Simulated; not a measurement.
# HfO2: interstitial Cu

Aim: put interstitial Cu into a supercell of HfO2, relax it, and see where its spin, its levels and any extra charge sit.

Computed with an electronic-structure code (DFT PBE, scalar-relativistic, plane waves, PAW, unless a step's input says otherwise).

### 1 The starting structure

It takes space group P2_12_12 (No. 18, orthorhombic). The conventional cell has a = 5.080 Å, b = 5.165 Å, c = 4.891 Å, α = 90.00°, β = 90.00°, γ = 90.00°. Around Hf (site symmetry 1) lie 7 O at 1.99 to 2.25 Å. O (site symmetry 2) is surrounded by 4 Hf at 2.16 to 2.18 Å. O (site symmetry 2) is surrounded by 4 Hf at 2.13 to 2.15 Å. Around O (site symmetry 1) lie 3 Hf at 1.99 to 2.25 Å.

As a file:

```
CELL_PARAMETERS angstrom
-5.08032 5.16487 4.89088
5.08032 -5.16487 4.89088
5.08032 5.16487 -4.89088
ATOMIC_POSITIONS crystal
Hf 0.00487 0.00267 0.27960
Hf 0.50487 0.50267 0.27960
Hf 0.50487 0.00267 0.77960
Hf 0.00487 0.50267 0.77960
Hf 0.74513 0.02474 0.49780
Hf 0.24513 0.52474 0.49780
Hf 0.24513 0.02474 0.99781
Hf 0.74513 0.52474 0.99781
Hf 0.72307 0.22526 0.22040
Hf 0.22307 0.72526 0.22040
Hf 0.22307 0.22526 0.72040
Hf 0.72307 0.72526 0.72040
Hf 0.02693 0.24733 0.00219
Hf 0.52693 0.74733 0.00219
Hf 0.52693 0.24733 0.50219
Hf 0.02693 0.74733 0.50219
O 0.96219 0.46219 0.00000
O 0.46219 0.96219 0.00000
O 0.46219 0.46219 0.50000
O 0.96219 0.96219 0.50000
O 0.28781 0.28781 0.00000
O 0.78781 0.78781 0.00000
O 0.78781 0.28781 0.50000
O 0.28781 0.78781 0.50000
O 0.75547 0.00547 0.25000
O 0.25547 0.50547 0.25000
O 0.25547 0.00547 0.75000
O 0.75547 0.50547 0.75000
O 0.49453 0.24453 0.25000
O 0.99453 0.74453 0.25000
O 0.99453 0.24453 0.75000
O 0.49453 0.74453 0.75000
O 0.27956 0.10433 0.48842
O 0.77956 0.60433 0.48842
O 0.77956 0.10433 0.98842
O 0.27956 0.60433 0.98842
O 0.97044 0.45886 0.32477
O 0.47044 0.95886 0.32477
O 0.47044 0.45886 0.82477
O 0.97044 0.95886 0.82477
O 0.61591 0.29114 0.01158
O 0.11591 0.79114 0.01158
O 0.11591 0.29114 0.51158
O 0.61591 0.79114 0.51158
O 0.13409 0.14567 0.17523
O 0.63409 0.64567 0.17523
O 0.63409 0.14567 0.67523
O 0.13409 0.64567 0.67523
```

The runs take a perfect supercell of 48 atoms; the defect goes to fractional position (0.750, 0.000, 0.750).

### 2 The perfect supercell

Input file input.yaml:

```yaml
crystal:
  lattice:
    - [-5.080319, 5.164867, 4.890884]
    - [5.080319, -5.164867, 4.890884]
    - [5.080319, 5.164867, -4.890884]
  atoms:
    - { symbol: Hf, position: [0.004866, 0.002671, 0.279604] }
    - { symbol: Hf, position: [0.504866, 0.502671, 0.279604] }
    - { symbol: Hf, position: [0.504866, 0.002671, 0.779604] }
    - { symbol: Hf, position: [0.004866, 0.502671, 0.779604] }
    - { symbol: Hf, position: [0.745134, 0.024739, 0.497805] }
    - { symbol: Hf, position: [0.245134, 0.524739, 0.497805] }
    - { symbol: Hf, position: [0.245134, 0.024739, 0.997805] }
    - { symbol: Hf, position: [0.745134, 0.524739, 0.997805] }
    - { symbol: Hf, position: [0.723066, 0.225261, 0.220396] }
    - { symbol: Hf, position: [0.223066, 0.725261, 0.220396] }
    - { symbol: Hf, position: [0.223066, 0.225261, 0.720396] }
    - { symbol: Hf, position: [0.723066, 0.725261, 0.720396] }
    - { symbol: Hf, position: [0.026934, 0.247329, 0.002195] }
    - { symbol: Hf, position: [0.526934, 0.747329, 0.002195] }
    - { symbol: Hf, position: [0.526934, 0.247329, 0.502195] }
    - { symbol: Hf, position: [0.026934, 0.747329, 0.502195] }
    - { symbol: O, position: [0.962188, 0.462188, 0.0] }
    - { symbol: O, position: [0.462188, 0.962188, 0.0] }
    - { symbol: O, position: [0.462188, 0.462188, 0.5] }
    - { symbol: O, position: [0.962188, 0.962188, 0.5] }
    - { symbol: O, position: [0.287812, 0.287812, 0.0] }
    - { symbol: O, position: [0.787812, 0.787812, 0.0] }
    - { symbol: O, position: [0.787812, 0.287812, 0.5] }
    - { symbol: O, position: [0.287812, 0.787812, 0.5] }
    - { symbol: O, position: [0.755473, 0.005473, 0.25] }
    - { symbol: O, position: [0.255473, 0.505473, 0.25] }
    - { symbol: O, position: [0.255473, 0.005473, 0.75] }
    - { symbol: O, position: [0.755473, 0.505473, 0.75] }
    - { symbol: O, position: [0.494527, 0.244527, 0.25] }
    - { symbol: O, position: [0.994527, 0.744527, 0.25] }
    - { symbol: O, position: [0.994527, 0.244527, 0.75] }
    - { symbol: O, position: [0.494527, 0.744527, 0.75] }
    - { symbol: O, position: [0.279557, 0.104325, 0.488417] }
    - { symbol: O, position: [0.779557, 0.604325, 0.488417] }
    - { symbol: O, position: [0.779557, 0.104325, 0.988417] }
    - { symbol: O, position: [0.279557, 0.604325, 0.988417] }
    - { symbol: O, position: [0.970443, 0.45886, 0.324768] }
    - { symbol: O, position: [0.470443, 0.95886, 0.324768] }
    - { symbol: O, position: [0.470443, 0.45886, 0.824768] }
    - { symbol: O, position: [0.970443, 0.95886, 0.824768] }
    - { symbol: O, position: [0.615908, 0.29114, 0.011583] }
    - { symbol: O, position: [0.115908, 0.79114, 0.011583] }
    - { symbol: O, position: [0.115908, 0.29114, 0.511583] }
    - { symbol: O, position: [0.615908, 0.79114, 0.511583] }
    - { symbol: O, position: [0.134092, 0.145675, 0.175232] }
    - { symbol: O, position: [0.634092, 0.645675, 0.175232] }
    - { symbol: O, position: [0.634092, 0.145675, 0.675232] }
    - { symbol: O, position: [0.134092, 0.645675, 0.675232] }
basis:
  ecutwfc: 420
  fft_grid_basis: typed
kpoints:
  mp_grid: { grid: [2, 2, 2] }
hamiltonian:
  xc: pbe
  pseudopotentials: { kind: paw }
scf:
  occupations: { method: gaussian, width: 0.05 }
output:
  forces: true
  stress: false
  eigenvalues: true
  bader: false
  write_density: true
  volumetric_format: npy
```

The run is started by

```console
$ dft run input.yaml --threads 4 --pin off --max-ram 10240MiB --backend cpu --events-out ev --progress --plain --runs-dir out
```

The program printed (excerpt; [...] marks lines left out):

```text
Warning: the atoms were moved onto the symmetric positions of the space group found under crystal.symmetry.tolerance 1.0e-5 (fractional; no operation is sought that the atoms, as they stand in a round, miss by more than twice it, and no atom is moved by as much as it), and the run uses [...]
Warning: RAYON_NUM_THREADS=4 ignored (pool sized by the plan → 4); use --threads N
[...]
Pseudopotentials: kind: paw
Pseudopotential: Hf, paw, valence charge 26, recommended cutoff 420 eV (normal), Hf.paw
Pseudopotential: O, paw, valence charge 6, recommended cutoff 420 eV (normal), O.paw
Functional definition: PBE
[...]
Crystal: 48 atoms, lattice volume = 513.331 Å³
Basis set: ecut = 420 eV, 10089 PW (Γ), exchange–correlation on 120×120×120 points (8 copies of the dense FFT grid, shifted against one another)
[...]
SCF iter   1: F=—  HF=-269781.994513 eV  |F-HF|=—  |Δ(HF+E_count)|=         —  Δρ=3.89e-3  dr2=3.76e-2  ethr=1.77e-3  ⟨swp⟩=5.0  Hψ=5600  notcnv=0  defer=134
[...]
SCF iter   9: F=-269781.996987 eV  HF=-269781.996987 eV  |F-HF|=6.98e-9  |Δ(HF+E_count)|=   5.52e-8  Δρ=1.66e-6  dr2=1.03e-8  ethr=1.64e-11  ⟨swp⟩=9.6  Hψ=7149  notcnv=0
[...]
SCF converged after 9 iterations
Free energy (F): -269781.996987 eV
[...]
E sigma→0 (E₀):  -269781.996987 eV
Fermi energy:    17.810033 eV
[...]
--- Forces (eV/Å), atoms counted from 1 ---
  atom   1  Hf    -0.06655762    -0.06320011     0.03881592
  atom   2  Hf    -0.06655762    -0.06320011     0.03881592
  atom   3  Hf    -0.06655762    -0.06320011     0.03881592
  atom   4  Hf    -0.06655762    -0.06320011     0.03881592
  atom   5  Hf    -0.06655762     0.06320011    -0.03881592
  atom   6  Hf    -0.06655762     0.06320011    -0.03881592
  atom   7  Hf    -0.06655762     0.06320011    -0.03881592
  atom   8  Hf    -0.06655762     0.06320011    -0.03881592
[...]
--- Band table (eV; the first three rows and the last of 5) ---
[...]
```

Wall time 20 s (4 threads of Arm Neoverse V2, shared host); peak memory 3.6 GiB.

### 3 Relaxing the defect cell


input.yaml: that of step 2 with these lines changed.

```diff
@@ -8,5 +8,5 @@
     - { symbol: Hf, position: [0.504866, 0.502671, 0.279604] }
-    - { symbol: Hf, position: [0.504866, 0.002671, 0.779604] }
+    - { symbol: Hf, position: [0.5021689991, -0.0074034647, 0.7713416813] }
     - { symbol: Hf, position: [0.004866, 0.502671, 0.779604] }
-    - { symbol: Hf, position: [0.745134, 0.024739, 0.497805] }
+    - { symbol: Hf, position: [0.7520935078, 0.0327603369, 0.5022951658] }
     - { symbol: Hf, position: [0.245134, 0.524739, 0.497805] }
@@ -17,4 +17,4 @@
     - { symbol: Hf, position: [0.223066, 0.225261, 0.720396] }
-    - { symbol: Hf, position: [0.723066, 0.725261, 0.720396] }
-    - { symbol: Hf, position: [0.026934, 0.247329, 0.002195] }
+    - { symbol: Hf, position: [0.7163788021, 0.7199602425, 0.710600381] }
+    - { symbol: Hf, position: [0.0337840899, 0.253396436, 0.0095035314] }
     - { symbol: Hf, position: [0.526934, 0.747329, 0.002195] }
@@ -36,7 +36,7 @@
     - { symbol: O, position: [0.994527, 0.744527, 0.25] }
-    - { symbol: O, position: [0.994527, 0.244527, 0.75] }
-    - { symbol: O, position: [0.494527, 0.744527, 0.75] }
+    - { symbol: O, position: [0.9909673803, 0.2430562189, 0.7444253857] }
+    - { symbol: O, position: [0.4998082501, 0.7489134745, 0.749111882] }
     - { symbol: O, position: [0.279557, 0.104325, 0.488417] }
     - { symbol: O, position: [0.779557, 0.604325, 0.488417] }
-    - { symbol: O, position: [0.779557, 0.104325, 0.988417] }
+    - { symbol: O, position: [0.778711532, 0.1012604569, 0.9916968565], spin: 0.5 }
     - { symbol: O, position: [0.279557, 0.604325, 0.988417] }
@@ -45,3 +45,3 @@
     - { symbol: O, position: [0.470443, 0.45886, 0.824768] }
-    - { symbol: O, position: [0.970443, 0.95886, 0.824768] }
+    - { symbol: O, position: [0.9723268614, 0.9596094369, 0.825959556], spin: 0.5 }
     - { symbol: O, position: [0.615908, 0.29114, 0.011583] }
@@ -49,7 +49,10 @@
     - { symbol: O, position: [0.115908, 0.29114, 0.511583] }
-    - { symbol: O, position: [0.615908, 0.79114, 0.511583] }
+    - { symbol: O, position: [0.6150419162, 0.7993690917, 0.5199073227], spin: 0.5 }
     - { symbol: O, position: [0.134092, 0.145675, 0.175232] }
     - { symbol: O, position: [0.634092, 0.645675, 0.175232] }
-    - { symbol: O, position: [0.634092, 0.145675, 0.675232] }
+    - { symbol: O, position: [0.6365276475, 0.1419472957, 0.6779034308], spin: 0.5 }
     - { symbol: O, position: [0.134092, 0.645675, 0.675232] }
+    - { symbol: Cu, position: [0.7488468918, -0.0030521598, 0.743625382], spin: 0.5 }
+magnetization:
+  spin_polarized: true
 basis:
@@ -67,5 +70,10 @@
   stress: false
-  eigenvalues: true
+  eigenvalues: false
   bader: false
-  write_density: true
+  write_density: false
   volumetric_format: npy
+  populations: true
+relax:
+  adjacent_minimum: "off"
+  max_steps: 30
+  f_tol: 0.05
```

The run is started by

```console
$ dft run input.yaml --threads 4 --pin off --max-ram 10240MiB --backend cpu --events-out ev --progress --plain --runs-dir out
```

The program printed:

```text
settings of this run that can trade accuracy for cost: output.eigenvalues: false. Do not mix this run's numbers with those of runs without the same settings; the input reference describes each key
Warning: RAYON_NUM_THREADS=4 ignored (pool sized by the plan → 4); use --threads N
Engine: dft, aarch64-unknown-linux-gnu
[... 3 set-up lines as earlier in the session ...]
Pseudopotential: Cu, paw, valence charge 19, recommended cutoff 420 eV (normal), Cu.paw
[... 1 set-up line as earlier in the session ...]
  parameter kappa = 0.804
  parameter beta = 0.06672455060314922
  exchange = pbe_x(kappa = kappa, mu = beta*pi^2/3)
  correlation = pbe_c(beta = beta)
Crystal: 49 atoms, lattice volume = 513.331 Å³
Basis set: ecut = 420 eV, 10089 PW (Γ), exchange–correlation on 120×120×120 points (8 copies of the dense FFT grid, shifted against one another)
Bands: 378, of which v1, the nominal top of the filled ones, is band 314 counted from 1 (313 counted from 0)
Symmetry: 1 space group operations
Space group: P1 (ITA 1), of the structure as read, at distance tolerance 8.0e-5 Å
Magnetic group: BNS 1.1 (UNI 1), of the structure as read, at distance tolerance 8.0e-5 Å
k-points: 8
Non-local potential: Hf, projectors of the file, l = 0: 3, l = 1: 2, l = 2: 2, l = 3: 3
Non-local potential: O, projectors of the file, l = 0: 2, l = 1: 2, l = 2: 1
Non-local potential: Cu, projectors of the file, l = 0: 3, l = 1: 2, l = 2: 3, l = 3: 1
PAW form: soft (Blöchl's): semilocal exchange-correlation on the pseudo side does not see the compensation charge
PAW one-centre angular grid: Hf, 590 points (default); XC on 64 Gauss nodes
PAW one-centre angular grid: O, 110 points (default); XC on 64 Gauss nodes
PAW one-centre angular grid: Cu, 590 points (default); XC on 64 Gauss nodes
Initial density: superposition of atomic densities (chi_scale 0.1, normalization cell, long waves kept (reshape's long-wave potential 0.08 eV rms))
Starting moments: Σ|m| = 2.5 μB on 5 of 49 sites
Initial wavefunctions: pseudopotential atomic-orbital guess
Functional: x = pbe(κ = 0.804, μ = 0.2195149727645171), c = pbe(β = 0.06672455060314922)
SCF iter   1: F=—  HF=-276403.245221 eV  |F-HF|=—  |Δ(HF+E_count)|=         —  Δρ=5.67e-2 (↑5.67e-2 ↓5.11e-2)  dr2=5.05e1  dr2_m=5.14e-1  M=0.692 μB ∫|m|=0.893 μB  β_m=0.30  ethr=3.10e-3  ⟨swp⟩=5.2  Hψ=17942  notcnv=0  defer=421
Mixer restart at iter 1: flushing history
preconditioner: auto → Kerker (q_TF=auto, 2.821 Å⁻¹)  [metal: Δε(μ)=0.042 eV  Ē_g=18.834 eV  σ=0.050 eV  W_gap=0.40  n_scr=192 (ndim 8)  ℏωp=39.7 eV  f_vac=0.000  D(μ)=6.55/eV (n_scr^D=26)]
spin=Collinear: Kerker preconditioning applied to the charge; magnetization (m = ρ↑ − ρ↓) channel mixes plain (no charge-response kernel on spin).
SCF iter   2: F=—  HF=-276396.371647 eV  |F-HF|=—  |Δ(HF+E_count)|=    6.87e0  Δρ=3.29e-2 (↑3.29e-2 ↓3.05e-2)  dr2=1.89e1  dr2_m=2.98e-1  M=0.742 μB ∫|m|=0.856 μB  β_m=0.42  ethr=3.10e-3  ⟨swp⟩=3.0  Hψ=12100  notcnv=0  defer=924
SCF iter   3: F=—  HF=-276396.475075 eV  |F-HF|=—  |Δ(HF+E_count)|=   1.03e-1  Δρ=2.44e-2 (↑2.31e-2 ↓2.44e-2)  dr2=9.92e0  dr2_m=9.79e-2  M=0.743 μB ∫|m|=0.809 μB  β_m=0.43  ethr=3.01e-3  ⟨swp⟩=3.0  Hψ=12131  notcnv=0  defer=924
SCF iter   4: F=—  HF=-276397.378958 eV  |F-HF|=—  |Δ(HF+E_count)|=   9.04e-1  Δρ=1.07e-2 (↑9.47e-3 ↓1.07e-2)  dr2=2.79e0  dr2_m=1.16e-2  M=0.704 μB ∫|m|=0.747 μB  β_m=0.50  ethr=1.58e-3  ⟨swp⟩=3.0  Hψ=12100  notcnv=0  defer=926
SCF iter   5: F=—  HF=-276397.630607 eV  |F-HF|=—  |Δ(HF+E_count)|=   2.52e-1  Δρ=5.21e-3 (↑5.21e-3 ↓5.19e-3)  dr2=9.03e-1  dr2_m=5.46e-4  M=0.688 μB ∫|m|=0.720 μB  β_m=0.61  ethr=4.45e-4  ⟨swp⟩=2.0  Hψ=12018  notcnv=0  defer=926
SCF iter   6: F=—  HF=-276397.616779 eV  |F-HF|=—  |Δ(HF+E_count)|=   1.38e-2  Δρ=2.77e-3 (↑2.70e-3 ↓2.77e-3)  dr2=3.28e-1  dr2_m=1.19e-4  M=0.657 μB ∫|m|=0.686 μB  β_m=0.72  ethr=1.44e-4  ⟨swp⟩=2.7  Hψ=10498  notcnv=0  defer=926
[... 119 lines left out ...]
    - { symbol: O, position: [0.9753504751382074, 0.9701044299040972, 0.49046219232947996] }
    - { symbol: O, position: [0.27370291315493434, 0.2817698391800417, 0.0019081908938777177] }
    - { symbol: O, position: [0.7802156902035953, 0.7638991050269548, -0.015581350705754018] }
    - { symbol: O, position: [0.7774123392290624, 0.25043728633060647, 0.48960618701865444] }
    - { symbol: O, position: [0.27763065812592125, 0.7866629892394844, 0.5022752823727277] }
    - { symbol: O, position: [0.7751705031796867, 0.015878134787834952, 0.22324693901100834] }
    - { symbol: O, position: [0.2907541700194155, 0.53429295423039, 0.2641566695879804] }
    - { symbol: O, position: [0.26568095164087, 0.026364415033479388, 0.7575966816905395] }
    - { symbol: O, position: [0.7762692874424875, 0.5058879989448207, 0.7319463525845211] }
    - { symbol: O, position: [0.4748432767456279, 0.22112069734704778, 0.2518415131748384] }
    - { symbol: O, position: [0.9683029469706583, 0.7097688148624689, 0.2484390785658887] }
    - { symbol: O, position: [0.9916069554133755, 0.22677172635503373, 0.761871061694577] }
    - { symbol: O, position: [0.4968425997345779, 0.7442088088131564, 0.7476271003040534] }
    - { symbol: O, position: [0.26848167658326394, 0.11132634647145889, 0.47803059606560094] }
    - { symbol: O, position: [0.7786263028055522, 0.5353860174497602, 0.42791825670050554] }
    - { symbol: O, position: [0.7669908629604802, 0.12437916980440411, 0.9825297037546352] }
    - { symbol: O, position: [0.27241852871674477, 0.6184887127210664, 0.9835617101182876] }
    - { symbol: O, position: [0.9949034756035677, 0.41650919126550173, 0.2907432814322953] }
    - { symbol: O, position: [0.4751815594681145, 0.9538079504467962, 0.3502100297624122] }
    - { symbol: O, position: [0.4737980973538391, 0.46664732008846244, 0.834951271213803] }
    - { symbol: O, position: [0.9769800672744526, 0.8686702092478982, 0.7657204834406844] }
    - { symbol: O, position: [0.6167450848194079, 0.34705858723550037, 0.07424424363937213] }
    - { symbol: O, position: [0.13209731398075847, 0.854763664531466, 0.09236551743494692] }
    - { symbol: O, position: [0.1289352397126561, 0.3482537441963127, 0.5785802864005447] }
    - { symbol: O, position: [0.6400039887943199, 0.7627660660238631, 0.5013125963428252] }
    - { symbol: O, position: [0.11408206792104174, 0.1481589372591243, 0.1655251298451021] }
    - { symbol: O, position: [0.6215898374724549, 0.6937974926117099, 0.19940156577671986] }
    - { symbol: O, position: [0.5998133571802587, 0.21491329166068923, 0.7423823426717756] }
    - { symbol: O, position: [0.14244495383001132, 0.6604401050647251, 0.6795728120584347] }
    - { symbol: Cu, position: [0.7581428798016583, 0.05281871229879441, 0.7365009856781914] }
--- Löwdin populations: 49 sites ---
  site symbol       q [e]    m [muB]
     0     Hf     24.6128    -0.0021
     1     Hf     24.6143    -0.0276
     2     Hf     24.8092    -0.1804
     3     Hf     24.5897    -0.0058
     4     Hf     24.7767    -0.1262
     5     Hf     24.6133    -0.0069
     6     Hf     24.6020    -0.0077
     7     Hf     24.6033    -0.0060
     8     Hf     24.6016    -0.0160
     9     Hf     24.6271    -0.0030
    10     Hf     24.6001    -0.0114
    11     Hf     24.7112    -0.0850
    12     Hf     24.7266    -0.0045
    13     Hf     24.6323    -0.0137
    14     Hf     24.6014    -0.0043
    15     Hf     24.6079    -0.0027
    16      O      6.6423    -0.0002
    17      O      6.6418    -0.0061
    18      O      6.6495    -0.0022
    19      O      6.6397    -0.0002
    20      O      6.6476    -0.0014
    21      O      6.6459    -0.0001
    22      O      6.6571    -0.0021
    23      O      6.6387    -0.0014
    24      O      6.6321    -0.0083
    25      O      6.6156     0.0003
    26      O      6.6065    -0.0085
    27      O      6.6283    -0.0029
    28      O      6.6325    -0.0006
    29      O      6.6434    -0.0015
    30      O      6.7039    -0.0339
    31      O      6.6150    -0.0047
    32      O      6.6658    -0.0013
    33      O      6.6523    -0.0023
    34      O      6.6944    -0.0418
    35      O      6.6741    -0.0018
    36      O      6.6543    -0.0019
    37      O      6.6441    -0.0052
    38      O      6.6629    -0.0019
    39      O      6.6601    -0.0087
    40      O      6.6553    -0.0024
    41      O      6.6383    -0.0003
    42      O      6.6501    -0.0012
    43      O      6.6435    -0.0640
    44      O      6.6371    -0.0002
    45      O      6.6377    -0.0080
    46      O      6.6717    -0.0348
    47      O      6.6709    -0.0014
    48     Cu     18.3259    -0.2031
  spilling = 0.002539 (of n_electrons = 627.000000)
settings of this run that can trade accuracy for cost: output.eigenvalues: false. Do not mix this run's numbers with those of runs without the same settings; the input reference describes each key
```

Run time: 23 min. Hardware: 4 threads of Arm Neoverse V2, shared host; peak memory 5 GiB.

| step | energy from step 1 (eV) | largest force component (eV/Å) |
| --- | --- | --- |
| 1 | 0.000 | 4.870 |
| 2 | -1.984 | 1.515 |
| 3 | -2.546 | 0.258 |
| 4 | -2.672 | 0.327 |
| 5 | -2.863 | 0.480 |
| 6 | -3.019 | 0.493 |
| 7 | -3.118 | 0.820 |
| 8 | -3.484 | 0.457 |
| 9 | -3.719 | 0.296 |
| 10 | -3.803 | 0.287 |
| 11 | -3.825 | 0.349 |
| 12 | -3.899 | 0.181 |
| 13 | -3.962 | 0.122 |
| 14 | -3.925 | 0.469 |
| 15 | -3.975 | 0.046 |

[end of part 1 of 3]
